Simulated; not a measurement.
# Sc4AlAs: one candidate of a structure search, part 2 of 3

The task: take a trial cell of Sc4AlAs to zero force and stress.

DFT PBE, scalar-relativistic, plane waves, PAW. Earlier steps stand in the parts before.

## 4. Relaxation on the finer mesh

Input file input.yaml:

```yaml
crystal:
  lattice:
    - [4.64912392, 0.0, 0.0]
    - [0.0, 4.64912392, 0.0]
    - [0.0, 0.0, 6.55588438]
  atoms:
    - { symbol: Sc, position: [0.5, 0.0, 0.74903566] }
    - { symbol: Sc, position: [0.0, 0.5, 0.25096434] }
    - { symbol: Sc, position: [0.5, 0.0, 0.25096434] }
    - { symbol: Sc, position: [0.0, 0.5, 0.74903566] }
    - { symbol: Al, position: [0.5, 0.5, 0.5] }
    - { symbol: As, position: [0.0, 0.0, 0.0] }
basis:
  ecutwfc: 420
kpoints:
  mp_grid: { grid: [8, 8, 6] }
hamiltonian:
  xc: pbe
scf:
  occupations: { method: gaussian, width: 0.1 }
output:
  forces: true
  stress: true
  eigenvalues: true
  write_density: true
  write_potential: true
  elf: true
  volumetric_format: npy
relax:
  adjacent_minimum: "off"
  f_tol: 0.01
  max_steps: 80
  cell: { stress_tol: 0.05 }
```

Command:

```console
$ dft run input.yaml --threads 1 --pin off --max-ram 2560MiB --backend cpu --events-out ev --progress --plain --runs-dir out
```

Log:

```text
Warning: RAYON_NUM_THREADS=1 ignored (pool sized by the plan → 1); use --threads N
Engine: dft, x86_64-unknown-linux-gnu
Pseudopotentials: kind: paw
Pseudopotential: Sc, paw, valence charge 11, recommended cutoff 420 eV (normal), Sc.paw
Pseudopotential: Al, paw, valence charge 3, recommended cutoff 420 eV (normal), Al.paw
Pseudopotential: As, paw, valence charge 15, recommended cutoff 420 eV (normal), As.paw
Functional definition: PBE
  parameter kappa = 0.804
  parameter beta = 0.06672455060314922
  exchange = pbe_x(kappa = kappa, mu = beta*pi^2/3)
  correlation = pbe_c(beta = beta)
Crystal: 6 atoms, lattice volume = 141.701 Å³
Basis set: ecut = 420 eV, 2773 PW (Γ), exchange–correlation on 64×64×90 points (8 copies of the dense FFT grid, shifted against one another)
Bands: 38, of which v1, the nominal top of the filled ones, is band 31 counted from 1 (30 counted from 0)
Symmetry: 16 space group operations
Space group: P4/mmm (ITA 123), of the structure as read, at distance tolerance 5.2e-5 Å
k-points: 60 of 384
Non-local potential: Sc, projectors of the file, l = 0: 3, l = 1: 2, l = 2: 3, l = 3: 1
Non-local potential: Al, projectors of the file, l = 0: 2, l = 1: 2, l = 2: 1
Non-local potential: As, projectors of the file, l = 0: 2, l = 1: 2, l = 2: 3, l = 3: 1
PAW form: soft (Blöchl's): semilocal exchange-correlation on the pseudo side does not see the compensation charge
PAW one-centre angular grid: Sc, 590 points (default); XC on 64 Gauss nodes
PAW one-centre angular grid: Al, 110 points (default); XC on 64 Gauss nodes
PAW one-centre angular grid: As, 590 points (default); XC on 64 Gauss nodes
Initial density: superposition of atomic densities (neutral atoms: chi_scale 0, normalization atom), corrected by the library's trained network
Initial wavefunctions: pseudopotential atomic-orbital guess
Functional: x = pbe(κ = 0.804, μ = 0.2195149727645171), c = pbe(β = 0.06672455060314922)
SCF iter   1: F=—  HF=-13939.464849 eV  |F-HF|=—  |Δ(HF+E_count)|=         —  Δρ=2.26e-3  dr2=1.50e-2  ethr=1.77e-3  ⟨swp⟩=6.0  Hψ=9181  notcnv=0
preconditioner: auto → Kerker (q_TF=auto, 2.377 Å⁻¹)  [metal: Δε(μ)=0.021 eV  Ē_g=4.192 eV  σ=0.100 eV  W_gap=0.12  n_scr=36 (ndim 8)  ℏωp=14.0 eV  f_vac=0.000  D(μ)=5.77/eV (n_scr^D=48)]
SCF iter   2: F=—  HF=-13939.462551 eV  |F-HF|=—  |Δ(HF+E_count)|=   2.30e-3  Δρ=1.35e-3  dr2=6.55e-3  ethr=2.42e-5  ⟨swp⟩=1.9  Hψ=2931  notcnv=0
SCF iter   3: F=—  HF=-13939.461703 eV  |F-HF|=—  |Δ(HF+E_count)|=   8.48e-4  Δρ=3.01e-4  dr2=2.76e-4  ethr=1.06e-5  ⟨swp⟩=2.0  Hψ=2780  notcnv=0
SCF iter   4: F=—  HF=-13939.461647 eV  |F-HF|=—  |Δ(HF+E_count)|=   5.56e-5  Δρ=1.09e-4  dr2=3.51e-5  ethr=4.45e-7  ⟨swp⟩=2.3  Hψ=3077  notcnv=0
SCF iter   5: F=—  HF=-13939.461518 eV  |F-HF|=—  |Δ(HF+E_count)|=   1.29e-4  Δρ=3.45e-5  dr2=2.81e-6  ethr=5.66e-8  ⟨swp⟩=2.0  Hψ=2784  notcnv=0
SCF iter   6: F=—  HF=-13939.461518 eV  |F-HF|=—  |Δ(HF+E_count)|=   3.58e-7  Δρ=1.34e-5  dr2=5.10e-7  ethr=4.54e-9  ⟨swp⟩=2.0  Hψ=3862  notcnv=0
SCF iter   7: F=—  HF=-13939.461518 eV  |F-HF|=—  |Δ(HF+E_count)|=   2.76e-7  Δρ=6.62e-6  dr2=1.20e-7  ethr=1.61e-10  ⟨swp⟩=11.6  Hψ=14170  notcnv=0
SCF iter   8: F=-13939.461518 eV  HF=-13939.461518 eV  |F-HF|=6.06e-9  |Δ(HF+E_count)|=   9.88e-9  Δρ=2.28e-6  dr2=1.44e-8  ethr=1.61e-10  ⟨swp⟩=7.2  Hψ=12245  notcnv=0
SCF 1 converged in 8 iterations: F = -13939.461518 eV  dr2 = 1.44e-8
relax step   1: F+E_penalty+E_count = -13939.46151814 eV  Δ(F+E_penalty+E_count) = +0.000e0 eV  max|allowed force component| = 3.909e-2 eV/Å  Δτ_max = 0.0000 Å  P = -1.024 GPa  Ω = 141.701 Å³  (8 SCF iters, dr2 threshold 1.00e-7 eV, accepted)
Crystal: 6 atoms, lattice volume = 137.907 Å³
Basis set: ecut = 420 eV, 2717 PW (Γ), exchange–correlation on 64×64×90 points (8 copies of the dense FFT grid, shifted against one another)
Initial density: handed on by an earlier stage of this run
Initial wavefunctions: those handed on with the density
iter 1 solved again at ethr=3.79e-6 eV; its pass at ethr=3.10e-3 eV (dr2=2.35e-3 eV) is discarded
SCF iter   1: F=—  HF=-13939.467150 eV  |F-HF|=—  |Δ(HF+E_count)|=         —  Δρ=1.02e-3  dr2=2.41e-3  ethr=3.79e-6  ⟨swp⟩=2.1  Hψ=12408  notcnv=0
preconditioner: auto → Kerker (q_TF=auto, 2.388 Å⁻¹)  [metal: Δε(μ)=0.035 eV  Ē_g=4.250 eV  σ=0.100 eV  W_gap=0.19  n_scr=36 (ndim 8)  ℏωp=14.1 eV  f_vac=0.000  D(μ)=5.63/eV (n_scr^D=36)]
SCF iter   2: F=—  HF=-13939.466697 eV  |F-HF|=—  |Δ(HF+E_count)|=   4.53e-4  Δρ=6.01e-4  dr2=9.35e-4  ethr=3.79e-6  ⟨swp⟩=1.9  Hψ=2404  notcnv=0
SCF iter   3: F=—  HF=-13939.466427 eV  |F-HF|=—  |Δ(HF+E_count)|=   2.70e-4  Δρ=1.35e-4  dr2=6.42e-5  ethr=1.51e-6  ⟨swp⟩=2.0  Hψ=3271  notcnv=0
SCF iter   4: F=—  HF=-13939.466218 eV  |F-HF|=—  |Δ(HF+E_count)|=   2.09e-4  Δρ=6.78e-5  dr2=1.78e-5  ethr=1.03e-7  ⟨swp⟩=2.0  Hψ=3862  notcnv=0
SCF iter   5: F=—  HF=-13939.466213 eV  |F-HF|=—  |Δ(HF+E_count)|=   5.44e-6  Δρ=2.76e-5  dr2=2.21e-6  ethr=2.87e-8  ⟨swp⟩=2.0  Hψ=3856  notcnv=0
SCF iter   6: F=-13939.466212 eV  HF=-13939.466213 eV  |F-HF|=9.06e-8  |Δ(HF+E_count)|=   2.95e-7  Δρ=8.36e-6  dr2=2.09e-7  ethr=9.68e-10  ⟨swp⟩=10.5  Hψ=14905  notcnv=0
the search or the solves at the SCF's close seem to have found levels that the self-consistency loop had missed (the run counts 1). By its estimate they hold under 1e-12 electrons; where the run keeps them, the occupations were computed again with them
SCF 2 converged in 6 iterations: F = -13939.466212 eV  dr2 = 2.09e-7
relax step   2: F+E_penalty+E_count = -13939.46621246 eV  Δ(F+E_penalty+E_count) = -4.694e-3 eV  max|allowed force component| = 4.847e-2 eV/Å  Δτ_max = 0.0118 Å  P = +0.765 GPa  Ω = 137.907 Å³  energy of the carried Pulay correction = +6.660e-4 eV  (6 SCF iters, dr2 threshold 6.00e-7 eV, accepted)
Crystal: 6 atoms, lattice volume = 139.497 Å³
Basis set: ecut = 420 eV, 2725 PW (Γ), exchange–correlation on 64×64×90 points (8 copies of the dense FFT grid, shifted against one another)
iter 1 solved again at ethr=8.21e-7 eV; its pass at ethr=3.10e-3 eV (dr2=5.09e-4 eV) is discarded
SCF iter   1: F=—  HF=-13939.470699 eV  |F-HF|=—  |Δ(HF+E_count)|=         —  Δρ=4.48e-4  dr2=5.16e-4  ethr=8.21e-7  ⟨swp⟩=2.4  Hψ=11256  notcnv=0
preconditioner: auto → Kerker (q_TF=auto, 2.383 Å⁻¹)  [metal: Δε(μ)=0.021 eV  Ē_g=4.233 eV  σ=0.100 eV  W_gap=0.12  n_scr=36 (ndim 8)  ℏωp=14.1 eV  f_vac=0.000  D(μ)=5.67/eV (n_scr^D=36)]
SCF iter   2: F=—  HF=-13939.470462 eV  |F-HF|=—  |Δ(HF+E_count)|=   2.38e-4  Δρ=2.69e-4  dr2=2.26e-4  ethr=8.21e-7  ⟨swp⟩=1.2  Hψ=2290  notcnv=0
SCF iter   3: F=—  HF=-13939.470400 eV  |F-HF|=—  |Δ(HF+E_count)|=   6.13e-5  Δρ=5.63e-5  dr2=1.76e-5  ethr=3.64e-7  ⟨swp⟩=2.0  Hψ=2858  notcnv=0
SCF iter   4: F=—  HF=-13939.470396 eV  |F-HF|=—  |Δ(HF+E_count)|=   4.35e-6  Δρ=3.15e-5  dr2=4.28e-6  ethr=2.84e-8  ⟨swp⟩=2.0  Hψ=3895  notcnv=0
iter 5 did not close the SCF: its close was put off for the readings that it lacked (scf_convergence_deferred on its scf_iter line)
SCF iter   5: F=-13939.470394 eV  HF=-13939.470395 eV  |F-HF|=1.65e-7  |Δ(HF+E_count)|=   1.53e-6  Δρ=1.42e-5  dr2=4.95e-7  ethr=6.90e-9  ⟨swp⟩=2.0  Hψ=3878  notcnv=0
SCF iter   6: F=-13939.470394 eV  HF=-13939.470394 eV  |F-HF|=6.14e-9  |Δ(HF+E_count)|=   5.83e-8  Δρ=4.38e-6  dr2=4.13e-8  ethr=7.99e-10  ⟨swp⟩=6.5  Hψ=13236  notcnv=0
the search or the solves at the SCF's close seem to have found levels that the self-consistency loop had missed (the run counts 1). By its estimate they hold under 1e-12 electrons; where the run keeps them, the occupations were computed again with them
SCF 3 converged in 6 iterations: F = -13939.470394 eV  dr2 = 4.13e-8
relax step   3: F+E_penalty+E_count = -13939.47039447 eV  Δ(F+E_penalty+E_count) = -4.182e-3 eV  max|allowed force component| = 4.516e-3 eV/Å  Δτ_max = 0.0069 Å  P = -0.017 GPa  Ω = 139.497 Å³  energy of the carried Pulay correction = +3.847e-4 eV  (6 SCF iters, dr2 threshold 6.00e-7 eV, accepted)
Initial wavefunctions: pseudopotential atomic-orbital guess (no wavefunctions were taken with the density)
iter 1 solved again at ethr=8.58e-8 eV; its pass at ethr=3.10e-3 eV (dr2=5.32e-5 eV) is discarded
SCF iter   1: F=—  HF=-13939.470163 eV  |F-HF|=—  |Δ(HF+E_count)|=         —  Δρ=2.22e-5  dr2=1.25e-7  ethr=8.58e-8  ⟨swp⟩=3.6  Hψ=14618  notcnv=0
preconditioner: auto → Kerker (q_TF=auto, 2.383 Å⁻¹)  [metal: Δε(μ)=0.022 eV  Ē_g=4.231 eV  σ=0.100 eV  W_gap=0.12  n_scr=36 (ndim 8)  ℏωp=14.1 eV  f_vac=0.000  D(μ)=5.67/eV (n_scr^D=40)]
SCF iter   2: F=—  HF=-13939.470009 eV  |F-HF|=—  |Δ(HF+E_count)|=   1.54e-4  Δρ=1.21e-5  dr2=5.03e-8  ethr=2.02e-10  ⟨swp⟩=2.1  Hψ=3963  notcnv=0
SCF iter   3: F=—  HF=-13939.470009 eV  |F-HF|=—  |Δ(HF+E_count)|=   4.80e-8  Δρ=2.47e-6  dr2=8.13e-9  ethr=8.12e-11  ⟨swp⟩=2.0  Hψ=3914  notcnv=0
SCF iter   4: F=—  HF=-13939.470009 eV  |F-HF|=—  |Δ(HF+E_count)|=  3.60e-10  Δρ=8.96e-7  dr2=2.12e-9  ethr=1.31e-11  ⟨swp⟩=2.0  Hψ=3909  notcnv=0
SCF iter   5: F=—  HF=-13939.470009 eV  |F-HF|=—  |Δ(HF+E_count)|=  7.28e-11  Δρ=3.54e-7  dr2=5.12e-10  ethr=3.42e-12  ⟨swp⟩=2.1  Hψ=3797  notcnv=0
SCF iter   6: F=-13939.470009 eV  HF=-13939.470009 eV  |F-HF|=1.46e-11  |Δ(HF+E_count)|=  7.09e-11  Δρ=9.69e-8  dr2=2.64e-11  ethr=1.00e-12  ⟨swp⟩=4.7  Hψ=9900  notcnv=0
SCF 4 converged in 6 iterations: F = -13939.470009 eV  dr2 = 2.64e-11
relax step   4: F+E_penalty+E_count = -13939.47000922 eV  Δ(F+E_penalty+E_count) = +3.852e-4 eV  max|allowed force component| = 4.545e-3 eV/Å  Δτ_max = 0.0000 Å  P = -0.018 GPa  Ω = 139.497 Å³  stress off target by 1.84e-2 GPa  SCF on the basis re-selected at this cell (its energy is not comparable with the rows above)  (6 SCF iters)
basis re-selected at this cell: Δ(F+E_penalty+E_count) = +3.852e-4 eV, ΔP = -0.001 GPa vs the last step (what re-selecting the basis moved, of the pressure what is left beyond the Pulay correction that the steps carried, after the strain that the cell walked since its last selection, with what the two solves' SCF thresholds leave and, on support functions, any second-order correction that the steps lacked; it is no measure of the basis error at this ecutwfc). This SCF's stress stands 1.84e-2 GPa from its target on what of the cell is left free (relax.cell.stress_tol is 5.00e-2 GPa) and its largest allowed force component is 4.54e-3 eV/Å (relax.f_tol is 1.00e-2 eV/Å): within both
SCF converged after 6 iterations
Free energy (F): -13939.470009 eV
Harris-Foulkes:  -13939.470009 eV  (|F-HF|=1.46e-11)
Internal energy: -13939.441636 eV  (E = F + TS)
E sigma→0 (E₀):  -13939.455823 eV
Entropy (-TS):   -0.028373 eV (-4.729 meV/atom)
Fermi energy:    8.982134 eV
--- Per-component energies (eV) ---
  E_band       = -939.088129
  E_kinetic    = 1171.025545
  E_local      = -5871.337991  (includes V_loc(G=0)·N_el)
  E_nonlocal   = -325.585647
  E_hartree    = 2475.465826
  E_xc         = -536.672810
  E_vxc        = -625.421523  (∫ρ·V_xc dr)
  E_paw        = -6126.489080  (= ΣΔE_a)
  E_vpaw       = -238.700264  (= ΣTr[D̂ρ^β])
  E_aug_tail   = 0.000045  (compensation charges beyond the density's cutoff)
  E_ewald      = -4725.847524
  E_smearing   = -0.028373  (= −TS)
  E_closure    = -0.000000  (closes the sum)
  Σ components = -13939.470009   (vs F -13939.470009, Δ=0.00e0)
--- Forces (eV/Å), atoms counted from 1 ---
  atom   1  Sc     0.00000000     0.00000000     0.00454479
  atom   2  Sc     0.00000000     0.00000000    -0.00454479
  atom   3  Sc     0.00000000     0.00000000    -0.00454479
  atom   4  Sc     0.00000000     0.00000000     0.00454479
  atom   5  Al    -0.00000000     0.00000000     0.00000000
  atom   6  As     0.00000000     0.00000000     0.00000000
  max |Σ_I F_I| component: 1.58e-30 eV/Å
--- Stress (GPa, compression-positive) ---
       -0.018390       0.000000       0.000000
        0.000000      -0.018390       0.000000
        0.000000       0.000000      -0.017508
  P = ⅓ Tr σ = -0.0181 GPa (-0.181 kbar)
--- Band table (eV; the first three rows and the last of 60) ---
  k-point 0: bands = ["-40.7319", "-40.7099", "-40.6931", "-40.6723", "-26.5033", "-26.5011", "-26.5011", "-26.4880", "-26.4845", "-19.4951", "-19.4609", "-19.4609", "-19.4329", "-19.4286", "-19.4286", "-19.2581", "-19.2564", "-19.2564", "-19.2347", "-19.2347", "-19.2207", "-2.3131", "3.2768", "4.7316", "5.8559", "5.8559", "7.0932", "7.9069", "8.2680", "8.2680", "8.6047", "8.6153", "8.7039", "9.2854", "10.5831", "10.8672", "10.8672", "10.9489"]
  k-point 1: bands = ["-40.7305", "-40.7114", "-40.6917", "-40.6737", "-26.5033", "-26.5011", "-26.5011", "-26.4880", "-26.4845", "-19.4795", "-19.4588", "-19.4588", "-19.4307", "-19.4307", "-19.4189", "-19.2743", "-19.2550", "-19.2550", "-19.2361", "-19.2361", "-19.2352", "-2.3049", "3.1905", "4.8595", "5.8678", "5.8678", "6.8829", "8.0649", "8.2474", "8.2474", "8.6445", "8.6606", "8.8624", "9.2327", "10.7071", "10.7071", "10.7802", "11.2804"]
  k-point 2: bands = ["-40.7264", "-40.7154", "-40.6879", "-40.6775", "-26.5033", "-26.5011", "-26.5011", "-26.4880", "-26.4845", "-19.4532", "-19.4532", "-19.4368", "-19.4364", "-19.4364", "-19.3805", "-19.3182", "-19.2744", "-19.2510", "-19.2510", "-19.2401", "-19.2401", "-2.2884", "3.0412", "5.1437", "5.8923", "5.8923", "6.4675", "8.2042", "8.2042", "8.3955", "8.7361", "8.7567", "9.0950", "9.3242", "10.7143", "10.7143", "10.9903", "11.1367"]
  k-point 59: bands = ["-40.7017", "-40.7017", "-40.7013", "-40.7013", "-26.5034", "-26.5002", "-26.5002", "-26.4881", "-26.4844", "-19.5167", "-19.5055", "-19.4248", "-19.4205", "-19.3541", "-19.3541", "-19.3483", "-19.3483", "-19.2764", "-19.2757", "-19.1957", "-19.1940", "-1.9440", "4.4826", "5.0385", "5.0385", "6.1189", "6.9114", "6.9114", "7.7414", "8.2616", "9.0718", "9.4020", "9.4020", "9.5928", "9.5928", "10.5597", "10.5597", "10.6607"]
--- Relaxed structure (3 steps of the walk, 3 accepted, 1 SCFs on fresh bases) ---
  F+E_penalty+E_count = -13939.47000922 eV   max|allowed force component| = 4.545e-3 eV/Å   (the final SCF, on the basis selected at the relaxed cell)
  cell:  # Å, volume = 139.4970 Å³
    - [4.63428045360614, -2.146827307331821e-34, 0.0]
    - [-2.146827307331821e-34, 4.63428045360614, 0.0]
    - [0.0, 0.0, 6.495313840156704]
  atoms:
    - { symbol: Sc, position: [0.49999999999999994, 2.1575860957082784e-37, 0.7497752521671082] }
    - { symbol: Sc, position: [-3.681381275802279e-36, 0.49999999999999994, 0.2502247478328918] }
    - { symbol: Sc, position: [0.49999999999999994, 2.1575860957082784e-37, 0.2502247478328918] }
    - { symbol: Sc, position: [-3.4386528400350956e-36, 0.49999999999999994, 0.7497752521671082] }
    - { symbol: Al, position: [0.49999999999999994, 0.49999999999999994, 0.49999999999999994] }
    - { symbol: As, position: [-6.068210894179585e-37, 2.1575860957082968e-37, 0.0] }
```

It took 2.3 min on 1 thread of AMD EPYC (Zen 3), shared host; peak memory 0.59 GiB.

The steps of the relaxation:

```csv
step,E - E(step 1) (eV/cell),largest force component (eV/Å),pressure (GPa),volume (Å³)
1,0.0000,0.0391,-1.02,141.70
2,-0.0047,0.0485,0.76,137.91
3,-0.0089,0.0045,-0.02,139.50
4,-0.0085,0.0045,-0.02,139.50
```

Step 1 is the start. Step 4 repeats the geometry before it on a plane-wave basis chosen anew for that cell, so its energy need not be comparable with the rows above.

|  | before | after | change |
| --- | --- | --- | --- |
| a (Å) | 4.649 | 4.634 | -0.3 % |
| b (Å) | 4.649 | 4.634 | -0.3 % |
| c (Å) | 6.556 | 6.495 | -0.9 % |
| volume (Å³/atom) | 23.62 | 23.25 | -1.6 % |
| shortest distance (Å) | 2.841 | 2.829 | -0.4 % |
| space group (0.01 Å) | P4/mmm | P4/mmm | same |

Forces and stress were held to the start's 16 operations: a distortion of lower symmetry was not tested.

Density in a lattice plane of the grid's cell (edges 4.63 and 6.50 Å, at 0.000 of the third edge), which holds Sc and As.

Ten even steps from '0' (0.04 e/Å³) to '9' (33.91 e/Å³):
```
430000000000000003
000000000000000000
000000000000000000
000000001110000000
000000012221000000
000000001110000000
000000000000000000
000000000000000000
000000000000000000
000000000000000000
000000000000000000
000000000000000000
000000000000000000
000000001110000000
000000012221000000
000000001110000000
000000000000000000
000000000000000000
430000000000000003
961000000000000016
```
Columns run along the first of these edges and rows up along the second, over one cell in 18 and 20 even steps from the bottom left corner. Atoms in the plane (fractional): Sc at (0.50, 0.75), Sc at (0.50, 0.25), As at (1.00, 0.00).

ELF in the same plane.

Ten even steps from ' ' (0.03) to '@' (0.74):
```
::--**%%@@%%==::..  ..::==%%@@%%**--
**##%%@@%%++....::--::....++%%@@%%##
@@@@@@@@++....**@@@@@@**....++@@@@@@
@@@@%%**::..**@@##++##@@**..::**%%@@
####**--  ::%%@@==  ==@@%%::  --**##
++==--..  ..##@@%%++%%@@##..  ..--==
----::..    ::**@@@@@@**::    ..::--
::::::::..    ..::--::..    ..::::::
::::------::..............::------::
::------------::::::::::------------
::::------::..............::------::
::::::::..    ..::--::..    ..::::::
----::..    ::**@@@@@@**::    ..::--
++==--..  ..##@@%%++%%@@##..  ..--==
####**--  ::%%@@==  ==@@%%::  --**##
@@@@%%**::..**@@##++##@@**..::**%%@@
@@@@@@@@++....**@@@@@@**....++@@@@@@
**##%%@@%%++....::--::....++%%@@%%##
::--**%%@@%%==::..  ..::==%%@@%%**--
--::==%%@@@@##==::..::==##@@@@%%==::
```
Columns run along the first of these edges and rows up along the second, over one cell in 18 and 20 even steps from the bottom left corner. Atoms in the plane (fractional): Sc at (0.50, 0.75), Sc at (0.50, 0.25), As at (1.00, 0.00).

Both are smooth fields of the valence electrons: close to the nuclei they are not physical.

Outside the cores ELF peaks at 0.80 beside Al, off the lines to its neighbours, 1.4 Å from Al; 0.71 beside As, off the lines to its neighbours, 1.2 Å from As.

(Part 2 of 3 ends here.)
